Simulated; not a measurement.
# LiCl: single points about a listed cell, part 2 of 2

Aim: see how energy, forces, stress and gap of LiCl answer to moves of single atoms, further strains and shifts, distortions that keep the symmetry. Nothing is relaxed unless a step says so.

DFT PBE, scalar-relativistic, plane waves, PAW. The steps go on from the part before.

## 8. A distortion that keeps the symmetry

What differs from the listed cell: strain xx, yy, zz, yz, xz, xy = -1.3, -1.3, -4.3, +0.0, +0.0, +0.0 %; atoms moved by 0.25 Å root mean square, at most 0.25 Å.

Input file input.yaml:

```yaml
crystal:
  lattice:
    - [3.8754286925, 0.0, 0.0]
    - [-1.9377143463, 3.3562196983, 0.0]
    - [0.0, 0.0, 6.0863459414]
  atoms:
    - { symbol: Li, position: [0.66666667, 0.33333333, 0.9153427305] }
    - { symbol: Li, position: [0.33333333, 0.66666667, 0.4153427305] }
    - { symbol: Cl, position: [0.66666667, 0.33333333, 0.4596582695] }
    - { symbol: Cl, position: [0.33333333, 0.66666667, 0.9596582695] }
basis:
  ecutwfc: 420
kpoints:
  mp_grid: { grid: [9, 9, 4] }
hamiltonian:
  xc: pbe
scf:
  occupations: { method: gaussian, width: 0.02 }
output:
  forces: true
  stress: true
  eigenvalues: true
  write_density: true
  write_potential: true
  elf: true
  volumetric_format: npy
```

Launch:

```sh
$ dft run input.yaml --threads 1 --pin off --max-ram 1331MiB --backend cpu --events-out ev --progress --plain --runs-dir out
```

Output:

```text
Warning: RAYON_NUM_THREADS=1 ignored (pool sized by the plan → 1); use --threads N
Engine: dft, x86_64-unknown-linux-gnu
Pseudopotentials: kind: paw
Pseudopotential: Li, paw, valence charge 3, recommended cutoff 420 eV (normal), Li.paw
Pseudopotential: Cl, paw, valence charge 7, recommended cutoff 420 eV (normal), Cl.paw
Functional definition: PBE
  parameter kappa = 0.804
  parameter beta = 0.06672455060314922
  exchange = pbe_x(kappa = kappa, mu = beta*pi^2/3)
  correlation = pbe_c(beta = beta)
Crystal: 4 atoms, lattice volume = 79.164 Å³
Basis set: ecut = 420 eV, 1545 PW (Γ), exchange–correlation on 54×54×90 points (8 copies of the dense FFT grid, shifted against one another)
Bands: 14, of which v1, the nominal top of the filled ones, is band 10 counted from 1 (9 counted from 0)
Symmetry: 12 space group operations
Space group: P63mc (ITA 186), of the structure as read, at distance tolerance 4.3e-5 Å
k-points: 36 of 324 (time reversal used)
Non-local potential: Li, projectors of the file, l = 0: 3, l = 1: 2, l = 2: 1
Non-local potential: Cl, projectors of the file, l = 0: 2, l = 1: 2, l = 2: 2
PAW form: soft (Blöchl's): semilocal exchange-correlation on the pseudo side does not see the compensation charge
PAW one-centre angular grid: Li, 110 points (default); XC on 64 Gauss nodes
PAW one-centre angular grid: Cl, 110 points (default); XC on 64 Gauss nodes
Initial density: superposition of atomic densities (neutral atoms: chi_scale 0, normalization atom), corrected by the library's trained network
Initial wavefunctions: pseudopotential atomic-orbital guess
Functional: x = pbe(κ = 0.804, μ = 0.2195149727645171), c = pbe(β = 0.06672455060314922)
SCF iter   1: F=—  HF=-2575.574014 eV  |F-HF|=—  |Δ(HF+E_count)|=         —  Δρ=5.09e-4  dr2=1.66e-4  ethr=1.77e-3  ⟨swp⟩=6.6  Hψ=2867  notcnv=0
preconditioner: auto → Resta (q_TF=auto, 2.169 Å⁻¹)  ε∞=2.7  [insulator: Δε(μ)=5.792 eV  Ē_g=12.720 eV  σ=0.020 eV  W_gap=1.00  n_scr=22 (ndim 8)  ℏωp=16.7 eV  f_vac=0.043  D(μ)=0.00/eV (n_scr^D=0)  ε∞_Penn≈2.7]
SCF iter   2: F=—  HF=-2575.573786 eV  |F-HF|=—  |Δ(HF+E_count)|=   2.28e-4  Δρ=2.92e-4  dr2=6.25e-5  ethr=8.28e-7  ⟨swp⟩=3.0  Hψ=1367  notcnv=0
SCF iter   3: F=—  HF=-2575.573721 eV  |F-HF|=—  |Δ(HF+E_count)|=   6.47e-5  Δρ=1.44e-4  dr2=1.33e-5  ethr=3.13e-7  ⟨swp⟩=2.8  Hψ=821  notcnv=0
SCF iter   4: F=—  HF=-2575.573736 eV  |F-HF|=—  |Δ(HF+E_count)|=   1.55e-5  Δρ=2.92e-5  dr2=5.95e-7  ethr=6.63e-8  ⟨swp⟩=2.0  Hψ=770  notcnv=0
SCF iter   5: F=—  HF=-2575.573737 eV  |F-HF|=—  |Δ(HF+E_count)|=   8.27e-7  Δρ=1.25e-5  dr2=1.01e-7  ethr=2.97e-9  ⟨swp⟩=2.4  Hψ=777  notcnv=0
SCF iter   6: F=-2575.573737 eV  HF=-2575.573737 eV  |F-HF|=2.15e-9  |Δ(HF+E_count)|=   1.17e-8  Δρ=2.33e-6  dr2=4.42e-9  ethr=5.00e-10  ⟨swp⟩=8.6  Hψ=3236  notcnv=0
SCF 1 converged in 6 iterations: F = -2575.573737 eV  dr2 = 4.42e-9
SCF converged after 6 iterations
Free energy (F): -2575.573737 eV
Harris-Foulkes:  -2575.573737 eV  (|F-HF|=2.15e-9)
Internal energy: -2575.573737 eV  (E = F + TS)
E sigma→0 (E₀):  -2575.573737 eV
Fermi energy:    3.272440 eV
--- Per-component energies (eV) ---
  E_band       = -232.338036
  E_kinetic    = 369.094472
  E_local      = -785.955257  (includes V_loc(G=0)·N_el)
  E_nonlocal   = -9.102917
  E_hartree    = 243.623541
  E_xc         = -237.539742
  E_vxc        = -274.036786  (∫ρ·V_xc dr)
  E_paw        = -1361.056155  (= ΣΔE_a)
  E_vpaw       = -19.584090  (= ΣTr[D̂ρ^β])
  E_aug_tail   = 0.000201  (compensation charges beyond the density's cutoff)
  E_ewald      = -794.637880
  E_smearing   = -0.000000  (= −TS)
  E_closure    = 0.000000  (closes the sum)
  Σ components = -2575.573737   (vs F -2575.573737, Δ=0.00e0)
--- Forces (eV/Å), atoms counted from 1 ---
  atom   1  Li     0.00000000     0.00000000    -0.22029463
  atom   2  Li    -0.00000000    -0.00000000    -0.22029463
  atom   3  Cl    -0.00000000    -0.00000000     0.22027195
  atom   4  Cl     0.00000000     0.00000000     0.22027195
  max |Σ_I F_I| component: 4.54e-5 eV/Å
--- Stress (GPa, compression-positive) ---
        4.006227       0.000000      -0.000000
        0.000000       4.006227       0.000000
       -0.000000       0.000000      -0.431909
  P = ⅓ Tr σ = 2.5268 GPa (25.268 kbar)
--- Band table (eV; the first three rows and the last of 36) ---
  k-point 0: bands = ["-42.7743", "-42.7726", "-12.8088", "-12.3915", "-2.1227", "-0.5556", "-0.5556", "-0.2149", "-0.2149", "0.3793", "6.1655", "8.7483", "9.7470", "9.7470"]
  k-point 1: bands = ["-42.7740", "-42.7729", "-12.7526", "-12.4580", "-1.8186", "-0.5072", "-0.5072", "-0.2663", "-0.2663", "-0.0845", "6.6999", "8.6183", "9.7559", "9.7559"]
  k-point 2: bands = ["-42.7735", "-42.7735", "-12.6104", "-12.6104", "-1.0228", "-1.0228", "-0.3883", "-0.3883", "-0.3883", "-0.3883", "7.8296", "7.8296", "9.9283", "9.9283"]
  k-point 35: bands = ["-42.7719", "-42.7719", "-12.4410", "-12.4410", "-1.6606", "-1.6606", "-1.5308", "-1.5308", "-0.0777", "-0.0777", "8.2548", "8.2548", "9.3370", "9.3370"]
```

It took 11 s on 1 thread of an x86-64 CPU, shared host; peak memory 0.36 GiB.

Density in a lattice plane of the grid's cell (edges 3.88 and 6.09 Å, at 0.333 of the third edge), which holds Li and Cl.

Values in e/Å³, 12 rows by 8 columns:
```
0.19 0.30 0.28 0.15 0.22 6.41 3.58 0.12
0.09 0.14 0.13 0.08 0.07 0.81 0.40 0.06
0.04 0.04 0.04 0.04 0.04 0.05 0.05 0.04
0.04 0.02 0.02 0.05 0.13 0.22 0.20 0.10
0.09 0.03 0.04 0.15 0.56 1.16 1.01 0.38
0.18 0.05 0.06 0.34 1.42 1.14 1.57 0.96
0.19 0.05 0.07 0.34 1.44 1.20 1.62 0.97
0.10 0.03 0.04 0.16 0.55 1.09 0.96 0.38
0.04 0.02 0.02 0.05 0.11 0.19 0.17 0.09
0.04 0.04 0.04 0.03 0.03 0.04 0.04 0.03
0.09 0.14 0.13 0.08 0.04 0.03 0.03 0.04
0.18 0.30 0.28 0.15 0.08 0.57 0.28 0.09
```
Columns run along the first of these edges and rows up along the second, over one cell in 8 and 12 even steps from the bottom left corner. Atoms in the plane (fractional): Li at (0.67, 0.92), Cl at (0.67, 0.46).

ELF in the same plane.

Values, 12 rows by 8 columns:
```
0.69 0.76 0.75 0.47 0.06 0.99 0.93 0.05
0.46 0.62 0.60 0.31 0.02 0.54 0.31 0.04
0.06 0.17 0.15 0.05 0.04 0.05 0.05 0.03
0.07 0.02 0.02 0.15 0.53 0.74 0.71 0.40
0.45 0.04 0.09 0.62 0.85 0.88 0.88 0.80
0.68 0.07 0.17 0.78 0.86 0.56 0.70 0.86
0.68 0.05 0.15 0.79 0.87 0.57 0.71 0.87
0.46 0.03 0.08 0.62 0.84 0.86 0.86 0.80
0.06 0.02 0.02 0.14 0.48 0.67 0.64 0.36
0.06 0.19 0.16 0.04 0.03 0.07 0.06 0.03
0.45 0.61 0.58 0.34 0.04 0.01 0.01 0.10
0.68 0.76 0.74 0.53 0.02 0.45 0.19 0.11
```
Columns run along the first of these edges and rows up along the second, over one cell in 8 and 12 even steps from the bottom left corner. Atoms in the plane (fractional): Li at (0.67, 0.92), Cl at (0.67, 0.46).

Both are smooth fields of the valence electrons: close to the nuclei they are not physical.

Maxima of ELF outside the ion cores: 0.90 in the shell around Cl, 0.8 Å from Cl.

## 9. Variant: ecutrho_ratio 4, spin_polarized true

input.yaml: that of step 8 with these lines changed.

```diff
@@ -12,2 +12,3 @@
   ecutwfc: 420
+  ecutrho_ratio: 4
 kpoints:
@@ -20,7 +21,5 @@
   forces: true
+  eigenvalues: true
   stress: true
-  eigenvalues: true
-  write_density: true
-  write_potential: true
-  elf: true
-  volumetric_format: npy
+magnetization:
+  spin_polarized: true
```

Launch:

```sh
$ dft run input.yaml --threads 1 --pin off --max-ram 1331MiB --backend cpu --events-out ev --progress --plain --runs-dir out
```

Output, cut to the lines that bear on the results:

```text
Warning: RAYON_NUM_THREADS=1 ignored (pool sized by the plan → 1); use --threads N
[...]
[... 4 set-up lines as earlier in the session ...]
[...]
Crystal: 4 atoms, lattice volume = 79.164 Å³
Basis set: ecut = 420 eV, 1545 PW (Γ), exchange–correlation on 54×54×90 points (8 copies of the dense FFT grid, shifted against one another)
Bands: 14, of which v1, the nominal top of the filled ones, is band 10 counted from 1 (9 counted from 0)
[... 2 set-up lines as earlier in the session ...]
k-points: 36 of 324 (time reversal used)
[...]
Absolute magnetization: 0.0000 μB (∫|ρ↑−ρ↓|)
Spin contamination: 0.0000 ħ² per cell (⟨S²⟩ above its minimum at these occupations)
Per-site moments (μB) at R_I (Å): [(0.0, 0.9296421786299907), (0.0, 0.9296421786299907), (0.0, 0.9296421786299907), (0.0, 0.9296421786299907)]
Free energy (F): -2575.573737 eV
[...]
E sigma→0 (E₀):  -2575.573737 eV
Fermi energy:    3.272452 eV
[...]
--- Forces (eV/Å), atoms counted from 1 ---
  atom   1  Li     0.00000000     0.00000000    -0.22028317
  atom   2  Li    -0.00000000    -0.00000000    -0.22028317
  atom   3  Cl    -0.00000000    -0.00000000     0.22026950
  atom   4  Cl     0.00000000     0.00000000     0.22026950
[...]
--- Stress (GPa, compression-positive) ---
        4.006258       0.000000      -0.000000
        0.000000       4.006258       0.000000
       -0.000000       0.000000      -0.431872
  P = ⅓ Tr σ = 2.5269 GPa (25.269 kbar)
--- Band table (eV; the first three rows and the last of 72) ---
  k-point 0 ↑: bands = ["-42.7743", "-42.7727", "-12.8088", "-12.3915", "-2.1227", "-0.5556", "-0.5556", "-0.2149", "-0.2149", "0.3794", "6.1655", "8.7483", "9.7470", "9.7470"]
[...]
```

It took 12 s on 1 thread of an x86-64 CPU, shared host; peak memory 0.38 GiB.

```csv
run,ending,energy change,pressure (GPa),gap (eV),force (eV/Å),cycles,time
step 8,converged,0,2.5,5.79,0.22,6,11 s
variant,converged,0.0 meV/atom,2.5,5.79,0.22,8,12 s
```

With the changed spin polarisation the energy stays within 0.5 meV/atom: no moment was seeded, so none could form, and both runs end non-magnetic.

## 10. All points side by side

What follows sums up all 2 parts.

```
step                                  case  energy (meV/atom)  pressure (GPa)  largest force (eV/Å)  gap on the mesh (eV)
   2            a change within a subgroup               +0.0             2.0                  0.51                  6.13
   4  a distortion that keeps the symmetry               +5.5             2.2                  0.24                  6.16
   5  a distortion that keeps the symmetry               +4.1            -0.8                  0.12                  5.72
   6                        one atom moved              +24.8             0.6                  1.11                  5.77
   7  a distortion that keeps the symmetry              +58.3             0.7                  1.12                  5.69
   8  a distortion that keeps the symmetry              +33.5             2.5                  0.22                  5.79
```

Energies are counted from step 2, with the smearing taken to zero. 

Among the distorted cells of the listed formula and level the largest force, 1.12 eV/Å, comes in step 7, shared by 4 atoms. Among the distorted cells of the listed formula and level the gap runs from 5.69 eV to 6.16 eV.

The gaps are Kohn-Sham values of a semilocal functional, not quasiparticle or optical gaps. Such gaps usually fall short of the measured ones.
